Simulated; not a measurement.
# CuI: a line through a two-coordinate scan

How does the energy of CuI (F-43m, No. 216; 2 atoms in the cell) vary with equal normal strain along x, y and z, at equal engineering shear yz, xz and xy = 11.0 %?

Computed with an electronic-structure code (DFT PBE, scalar-relativistic, plane waves, PAW, unless a step's input says otherwise).

## 1. The system as given

Symmetry: F-43m, No. 216, cubic system. Conventional cell: a = 6.078 Å, b = 6.078 Å, c = 6.078 Å, α = 90.00°, β = 90.00°, γ = 90.00°. Cu (site symmetry -43m) has 4 I at 2.63 Å as nearest neighbours. Around I (site symmetry -43m) lie 4 Cu at 2.63 Å.

As a file:

```
CELL_PARAMETERS angstrom
0.00000 3.03896 3.03896
3.03896 0.00000 3.03896
3.03896 3.03896 0.00000
ATOMIC_POSITIONS crystal
Cu 0.75000 0.75000 0.75000
I 0.00000 0.00000 0.00000
```

This cell was relaxed beforehand with the same method: volume 28.07 Å³/atom, gap on the mesh 1.10 eV.

## 2. The scan

The energy is mapped over two homogeneous strains.

- equal engineering shear yz, xz and xy: 7 values from −11.0 to 11.0 %
- equal normal strain along x, y and z: 7 values from −5.00 to 5.00 %

Nothing else is relaxed (fractional coordinates fixed). Energies count from the relaxed crystal. Points are written as (first, second).

## 3. The run at (11.0 %, −3.33 %)

input.yaml reads:

```yaml
crystal:
  lattice:
    - [0.0, 2.7706211642, 2.7706211642]
    - [2.7706211642, 0.0, 2.7706211642]
    - [3.1049069249, 3.1049069249, -0.3342857607]
  atoms:
    - { symbol: Cu, position: [0.75, 0.75, 0.75] }
    - { symbol: I, position: [0.0, 0.0, 0.0] }
basis:
  ecutwfc: 520.0
kpoints:
  mp_grid: { grid: [8, 8, 8] }
hamiltonian:
  xc: pbe
scf:
  occupations: { method: gaussian, width: 0.05 }
output:
  forces: true
  stress: true
  eigenvalues: true
```

Launch:

```bash
$ dft run input.yaml --threads 1 --pin off --max-ram 2048MiB --backend cpu --events-out ev --progress --plain --runs-dir out
```

Log, cut to the lines that bear on the results:

```text
Warning: RAYON_NUM_THREADS=1 ignored (pool sized by the plan → 1); use --threads N
[...]
Pseudopotentials: kind: paw
Pseudopotential: Cu, paw, valence charge 19, recommended cutoff 420 eV (normal), Cu.paw
Pseudopotential: I, paw, valence charge 17, recommended cutoff 420 eV (normal), I.paw
Functional definition: PBE
[...]
Crystal: 2 atoms, lattice volume = 50.235 Å³
Basis set: ecut = 520 eV, 1365 PW (Γ), exchange–correlation on 60×60×72 points (8 copies of the dense FFT grid, shifted against one another)
Bands: 22, of which v1, the nominal top of the filled ones, is band 18 counted from 1 (17 counted from 0)
Symmetry: 6 space group operations
Space group: R3m (ITA 160), of the structure as read, at distance tolerance 3.7e-5 Å
k-points: 65 of 512 (time reversal used)
[...]
SCF iter   1: F=—  HF=-14138.005176 eV  |F-HF|=—  |Δ(HF+E_count)|=         —  Δρ=1.34e-3  dr2=7.94e-4  ethr=1.77e-3  ⟨swp⟩=6.2  Hψ=7118  notcnv=0
[...]
SCF iter   6: F=-14138.005044 eV  HF=-14138.005044 eV  |F-HF|=1.50e-8  |Δ(HF+E_count)|=   1.54e-6  Δρ=1.35e-5  dr2=5.68e-8  ethr=2.78e-10  ⟨swp⟩=4.2  Hψ=7168  notcnv=0
[...]
SCF converged after 6 iterations
Free energy (F): -14138.005044 eV
[...]
E sigma→0 (E₀):  -14138.005044 eV
Fermi energy:    10.410385 eV
[...]
--- Forces (eV/Å), atoms counted from 1 ---
  atom   1  Cu    -0.48023994    -0.48023994     0.48023994
  atom   2  I      0.48028829     0.48028829    -0.48028829
[...]
--- Stress (GPa, compression-positive) ---
        8.558556      -4.805042       4.805042
       -4.805042       8.558556       4.805042
        4.805042       4.805042       8.558556
  P = ⅓ Tr σ = 8.5586 GPa (85.586 kbar)
--- Band table (eV; the first three rows and the last of 65) ---
  k-point 0: bands = ["-102.2378", "-59.6555", "-59.6555", "-59.6374", "-36.2188", "-36.2172", "-36.2172", "-36.2014", "-36.2014", "-4.9329", "5.3952", "5.6110", "5.6110", "7.3701", "7.3701", "9.2059", "9.9580", "9.9580", "10.8608", "13.8538", "15.3012", "15.3012"]
[...]
```

Run time: 9.4 s. Hardware: 1 thread of Arm Neoverse V1, shared host; peak memory 0.4 GiB.

On the map this point reads 183 meV/atom.

## 4. The run at (11.0 %, −1.67 %)

Changes to input.yaml since step 3:

```diff
@@ -2,5 +2,5 @@
   lattice:
-    - [0.0, 2.7706211642, 2.7706211642]
-    - [2.7706211642, 0.0, 2.7706211642]
-    - [3.1049069249, 3.1049069249, -0.3342857607]
+    - [0.0, 2.8210679244, 2.8210679244]
+    - [2.8210679244, 0.0, 2.8210679244]
+    - [3.1553536852, 3.1553536852, -0.3342857607]
   atoms:
```

Launch:

```bash
$ dft run input.yaml --threads 1 --pin off --max-ram 2048MiB --backend cpu --events-out ev --progress --plain --runs-dir out
```

Log, cut to the lines that bear on the results:

```text
[...]
SCF converged after 6 iterations
Free energy (F): -14138.123460 eV
[...]
E sigma→0 (E₀):  -14138.123460 eV
Fermi energy:    9.565454 eV
[...]
--- Forces (eV/Å), atoms counted from 1 ---
  atom   1  Cu    -0.31306987    -0.31306987     0.31306987
  atom   2  I      0.31311740     0.31311740    -0.31311740
[...]
--- Stress (GPa, compression-positive) ---
        5.016863      -3.810281       3.810281
       -3.810281       5.016863       3.810281
        3.810281       3.810281       5.016863
  P = ⅓ Tr σ = 5.0169 GPa (50.169 kbar)
--- Band table (eV; the first three rows and the last of 65) ---
  k-point 0: bands = ["-102.8102", "-60.2276", "-60.2276", "-60.2142", "-36.8976", "-36.8958", "-36.8958", "-36.8824", "-36.8824", "-5.4306", "4.8607", "5.0624", "5.0624", "6.8084", "6.8084", "8.4438", "9.1211", "9.1211", "10.0078", "13.0673", "14.4986", "14.4986"]
[...]
```

Wall time 9.9 s (1 thread of Arm Neoverse V1, shared host); peak memory 0.4 GiB.

Energy on the map's scale: 124 meV/atom.

## 5. Grid point (11.0 %, 0.00 %)

Changes to input.yaml since step 4:

```diff
@@ -2,5 +2,5 @@
   lattice:
-    - [0.0, 2.8210679244, 2.8210679244]
-    - [2.8210679244, 0.0, 2.8210679244]
-    - [3.1553536852, 3.1553536852, -0.3342857607]
+    - [0.0, 2.8718185808, 2.8718185808]
+    - [2.8718185808, 0.0, 2.8718185808]
+    - [3.2061043416, 3.2061043416, -0.3342857607]
   atoms:
```

Launch:

```bash
$ dft run input.yaml --threads 1 --pin off --max-ram 2048MiB --backend cpu --events-out ev --progress --plain --runs-dir out
```

Log, cut to the lines that bear on the results:

```text
Warning: RAYON_NUM_THREADS=1 ignored (pool sized by the plan → 1); use --threads N
[...]
[... 4 set-up lines as earlier in the session ...]
[...]
Crystal: 2 atoms, lattice volume = 55.641 Å³
Basis set: ecut = 520 eV, 1509 PW (Γ), exchange–correlation on 64×64×72 points (8 copies of the dense FFT grid, shifted against one another)
Bands: 22, of which v1, the nominal top of the filled ones, is band 18 counted from 1 (17 counted from 0)
[... 1 set-up line as earlier in the session ...]
Space group: R3m (ITA 160), of the structure as read, at distance tolerance 3.8e-5 Å
k-points: 65 of 512 (time reversal used)
[...]
SCF iter   1: F=—  HF=-14138.191069 eV  |F-HF|=—  |Δ(HF+E_count)|=         —  Δρ=1.27e-3  dr2=7.98e-4  ethr=1.77e-3  ⟨swp⟩=6.2  Hψ=7076  notcnv=0
[...]
SCF iter   6: F=-14138.191000 eV  HF=-14138.191000 eV  |F-HF|=5.95e-8  |Δ(HF+E_count)|=   2.00e-6  Δρ=1.08e-5  dr2=4.74e-8  ethr=2.78e-10  ⟨swp⟩=5.0  Hψ=7631  notcnv=0
[...]
SCF converged after 6 iterations
Free energy (F): -14138.191000 eV
[...]
E sigma→0 (E₀):  -14138.191000 eV
Fermi energy:    8.769366 eV
[...]
--- Forces (eV/Å), atoms counted from 1 ---
  atom   1  Cu    -0.17543909    -0.17543909     0.17543909
  atom   2  I      0.17546224     0.17546224    -0.17546224
[...]
--- Stress (GPa, compression-positive) ---
        2.255519      -2.994443       2.994443
       -2.994443       2.255519       2.994443
        2.994443       2.994443       2.255519
  P = ⅓ Tr σ = 2.2555 GPa (22.555 kbar)
--- Band table (eV; the first three rows and the last of 65) ---
  k-point 0: bands = ["-103.3536", "-60.7710", "-60.7710", "-60.7618", "-37.5327", "-37.5311", "-37.5311", "-37.5198", "-37.5198", "-5.9037", "4.3538", "4.5425", "4.5425", "6.2740", "6.2740", "7.7290", "8.3403", "8.3403", "9.1964", "12.3461", "13.7456", "13.7456"]
[...]
```

It took 11 s on 1 thread of Arm Neoverse V1, shared host; peak memory 0.41 GiB.

Energy on the map's scale: 90 meV/atom.

## 6. Point (11.0 %, 1.67 %)

Changes to input.yaml since step 5:

```diff
@@ -2,5 +2,5 @@
   lattice:
-    - [0.0, 2.8718185808, 2.8718185808]
-    - [2.8718185808, 0.0, 2.8718185808]
-    - [3.2061043416, 3.2061043416, -0.3342857607]
+    - [0.0, 2.9225692372, 2.9225692372]
+    - [2.9225692372, 0.0, 2.9225692372]
+    - [3.256854998, 3.256854998, -0.3342857607]
   atoms:
```

Launch:

```bash
$ dft run input.yaml --threads 1 --pin off --max-ram 2048MiB --backend cpu --events-out ev --progress --plain --runs-dir out
```

Log, cut to the lines that bear on the results:

```text
Warning: RAYON_NUM_THREADS=1 ignored (pool sized by the plan → 1); use --threads N
[...]
[... 4 set-up lines as earlier in the session ...]
[...]
Crystal: 2 atoms, lattice volume = 58.492 Å³
Basis set: ecut = 520 eV, 1593 PW (Γ), exchange–correlation on 64×64×72 points (8 copies of the dense FFT grid, shifted against one another)
Bands: 22, of which v1, the nominal top of the filled ones, is band 18 counted from 1 (17 counted from 0)
[... 1 set-up line as earlier in the session ...]
Space group: R3m (ITA 160), of the structure as read, at distance tolerance 3.9e-5 Å
k-points: 65 of 512 (time reversal used)
[...]
SCF iter   1: F=—  HF=-14138.216302 eV  |F-HF|=—  |Δ(HF+E_count)|=         —  Δρ=1.25e-3  dr2=8.13e-4  ethr=1.77e-3  ⟨swp⟩=6.2  Hψ=7066  notcnv=0
[...]
SCF iter   6: F=-14138.216200 eV  HF=-14138.216200 eV  |F-HF|=1.10e-7  |Δ(HF+E_count)|=   1.93e-6  Δρ=1.38e-5  dr2=6.66e-8  ethr=2.78e-10  ⟨swp⟩=5.0  Hψ=7711  notcnv=0
[...]
SCF converged after 6 iterations
Free energy (F): -14138.216200 eV
[...]
E sigma→0 (E₀):  -14138.216200 eV
Fermi energy:    8.024591 eV
[...]
--- Forces (eV/Å), atoms counted from 1 ---
  atom   1  Cu    -0.06345297    -0.06345297     0.06345297
  atom   2  I      0.06342882     0.06342882    -0.06342882
[...]
--- Stress (GPa, compression-positive) ---
        0.135617      -2.330952       2.330952
       -2.330952       0.135617       2.330952
        2.330952       2.330952       0.135617
  P = ⅓ Tr σ = 0.1356 GPa (1.356 kbar)
--- Band table (eV; the first three rows and the last of 65) ---
  k-point 0: bands = ["-103.8672", "-61.2851", "-61.2851", "-61.2795", "-38.1237", "-38.1222", "-38.1222", "-38.1131", "-38.1131", "-6.3509", "3.8756", "4.0523", "4.0523", "5.7678", "5.7678", "7.0618", "7.6151", "7.6151", "8.4320", "11.6854", "13.0427", "13.0427"]
[...]
```

Wall time 11 s (1 thread of Arm Neoverse V1, shared host); peak memory 0.41 GiB.

On the map this point reads 77 meV/atom.

## 7. The run at (11.0 %, 3.33 %)

Changes to input.yaml since step 6:

```diff
@@ -2,5 +2,5 @@
   lattice:
-    - [0.0, 2.9225692372, 2.9225692372]
-    - [2.9225692372, 0.0, 2.9225692372]
-    - [3.256854998, 3.256854998, -0.3342857607]
+    - [0.0, 2.9730159975, 2.9730159975]
+    - [2.9730159975, 0.0, 2.9730159975]
+    - [3.3073017582, 3.3073017582, -0.3342857607]
   atoms:
@@ -20 +20,5 @@
   eigenvalues: true
+  write_density: true
+  write_potential: true
+  elf: true
+  volumetric_format: npy
```

Launch:

```bash
$ dft run input.yaml --threads 1 --pin off --max-ram 2048MiB --backend cpu --events-out ev --progress --plain --runs-dir out
```

Log, cut to the lines that bear on the results:

```text
[...]
SCF converged after 6 iterations
Free energy (F): -14138.207097 eV
[...]
E sigma→0 (E₀):  -14138.207097 eV
Fermi energy:    7.332257 eV
[...]
--- Forces (eV/Å), atoms counted from 1 ---
  atom   1  Cu     0.02669699     0.02669699    -0.02669699
  atom   2  I     -0.02671263    -0.02671263     0.02671263
[...]
--- Stress (GPa, compression-positive) ---
       -1.466109      -1.795335       1.795335
       -1.795335      -1.466109       1.795335
        1.795335       1.795335      -1.466109
  P = ⅓ Tr σ = -1.4661 GPa (-14.661 kbar)
--- Band table (eV; the first three rows and the last of 65) ---
  k-point 0: bands = ["-104.3506", "-61.7692", "-61.7692", "-61.7669", "-38.6703", "-38.6692", "-38.6692", "-38.6620", "-38.6620", "-6.7714", "3.4271", "3.5926", "3.5926", "5.2904", "5.2904", "6.4420", "6.9443", "6.9443", "7.7179", "11.0807", "12.3893", "12.3893"]
[...]
```

It took 17 s on 1 thread of Arm Neoverse V1, shared host; peak memory 0.41 GiB.

The maps below are laid out on the conventional cell.

Density in the ac plane at y = 0.000 (fractional), which holds Cu and I.

Ten even steps from '0' (0.01 e/Å³) to '9' (51.26 e/Å³):
```
00000000
00000000
00000000
00000000
00000000
00000000
00000000
00000000
00000000
00000000
00000000
00000000
00000000
00000000
91000001
00000000
00000000
00000000
00000000
31000001
```
Columns run along a and rows up along c, over one cell in 8 and 20 even steps from the bottom left corner. Atoms in the plane (fractional): Cu at (0.00, 0.25), I at (0.00, 0.00).

ELF in the same plane.

Values, 12 rows by 6 columns:
```
0.61 0.68 0.26 0.15 0.26 0.68
0.13 0.08 0.07 0.09 0.07 0.08
0.01 0.05 0.37 0.54 0.37 0.05
0.02 0.16 0.58 0.65 0.58 0.16
0.02 0.10 0.27 0.28 0.27 0.10
0.01 0.02 0.07 0.09 0.07 0.02
0.03 0.07 0.38 0.56 0.38 0.07
0.18 0.17 0.58 0.67 0.58 0.17
0.86 0.21 0.26 0.49 0.26 0.21
0.12 0.12 0.07 0.03 0.07 0.12
0.69 0.72 0.38 0.02 0.38 0.72
0.78 0.53 0.60 0.12 0.60 0.53
```
Columns run along a and rows up along c, over one cell in 6 and 12 even steps from the bottom left corner. Atoms in the plane (fractional): Cu at (0.00, 0.25), I at (0.00, 0.00).

Both are smooth PAW fields of the valence electrons: close to the nuclei they are not physical.

The highest ELF values outside the cores: 0.75 on the I–Cu line, 1.2 Å from I; 0.74 beside I, off the lines to its neighbours, 1.2 Å from I.

On the map this point reads 82 meV/atom.

## 8. The run at (11.0 %, 5.00 %)

input.yaml reads:

```yaml
crystal:
  lattice:
    - [0.0, 3.0237666539, 3.0237666539]
    - [3.0237666539, 0.0, 3.0237666539]
    - [3.3580524146, 3.3580524146, -0.3342857607]
  atoms:
    - { symbol: Cu, position: [0.75, 0.75, 0.75] }
    - { symbol: I, position: [0.0, 0.0, 0.0] }
basis:
  ecutwfc: 520.0
kpoints:
  mp_grid: { grid: [8, 8, 8] }
hamiltonian:
  xc: pbe
scf:
  occupations: { method: gaussian, width: 0.05 }
output:
  forces: true
  stress: true
  eigenvalues: true
```

Launch:

```bash
$ dft run input.yaml --threads 1 --pin off --max-ram 2048MiB --backend cpu --events-out ev --progress --plain --runs-dir out
```

Log, cut to the lines that bear on the results:

```text
Warning: RAYON_NUM_THREADS=1 ignored (pool sized by the plan → 1); use --threads N
[...]
[... 4 set-up lines as earlier in the session ...]
[...]
Crystal: 2 atoms, lattice volume = 64.463 Å³
Basis set: ecut = 520 eV, 1707 PW (Γ), exchange–correlation on 64×64×72 points (8 copies of the dense FFT grid, shifted against one another)
Bands: 22, of which v1, the nominal top of the filled ones, is band 18 counted from 1 (17 counted from 0)
[... 1 set-up line as earlier in the session ...]
Space group: R3m (ITA 160), of the structure as read, at distance tolerance 4.0e-5 Å
k-points: 65 of 512 (time reversal used)
[...]
SCF iter   1: F=—  HF=-14138.170273 eV  |F-HF|=—  |Δ(HF+E_count)|=         —  Δρ=1.06e-3  dr2=7.15e-4  ethr=1.77e-3  ⟨swp⟩=6.1  Hψ=7023  notcnv=0
[...]
SCF iter   7: F=-14138.170139 eV  HF=-14138.170139 eV  |F-HF|=2.83e-9  |Δ(HF+E_count)|=   6.35e-8  Δρ=5.31e-6  dr2=1.09e-8  ethr=2.78e-10  ⟨swp⟩=6.3  Hψ=6232  notcnv=0
[...]
SCF converged after 7 iterations
Free energy (F): -14138.170139 eV
[...]
E sigma→0 (E₀):  -14138.170139 eV
Fermi energy:    6.680830 eV
[...]
--- Forces (eV/Å), atoms counted from 1 ---
  atom   1  Cu     0.09962080     0.09962080    -0.09962080
  atom   2  I     -0.09960115    -0.09960115     0.09960115
[...]
--- Stress (GPa, compression-positive) ---
       -2.673942      -1.358730       1.358730
       -1.358730      -2.673942       1.358730
        1.358730       1.358730      -2.673942
  P = ⅓ Tr σ = -2.6739 GPa (-26.739 kbar)
--- Band table (eV; the first three rows and the last of 65) ---
  k-point 0: bands = ["-104.8119", "-62.2321", "-62.2315", "-62.2315", "-39.1824", "-39.1817", "-39.1817", "-39.1765", "-39.1765", "-7.1719", "3.0013", "3.1559", "3.1559", "4.8339", "4.8339", "5.8581", "6.3152", "6.3152", "7.0441", "10.5180", "11.7738", "11.7738"]
[...]
```

Wall time 13 s (1 thread of Arm Neoverse V1, shared host); peak memory 0.42 GiB.

That is 100 meV/atom from the zero.

## 9. Results

```
equal normal strain along x, y and z (%)  step  energy (meV/atom)  slope (meV/atom per %)  pressure (GPa)  band gap on the k-mesh (eV)  largest force on an atom (eV/Å)
                                   −5.00     –                274                     −65            13.1                        0.897                             1.19
                                   −3.33     3                183                     −44             8.6                        0.903                             0.83
                                   −1.67     4                124                     −27             5.0                        0.887                             0.54
                                    0.00     5                 90                     −13             2.3                        0.856                             0.30
                                    1.67     6                 77                      −2             0.1                        0.817                             0.11
                                    3.33     7                 82                       7            −1.5                        0.774                             0.05
                                    5.00     8                100                      15            −2.7                        0.729                             0.17
```

Energies count from the relaxed crystal. Rows without a step come from runs not printed here or follow by symmetry. Slopes come from the forces and the stress, not from differences of energies.

Along the line the energy is lowest at 1.67 %, 77 meV/atom from the zero. A fit to energies and slopes at the lowest point and its two neighbours puts the minimum at 2.006 %, with a curvature of about 5.9 meV/atom per %². Divided by the reference volume, that is a stiffness of about 340 GPa for this pattern of strain, with the ions clamped. The highest point, at −5.00 %, lies 197 meV/atom above the lowest. This is one cut through a surface in two coordinates; the map's lowest point lies off it. Spin-orbit coupling is left out, which matters for the bands of I.
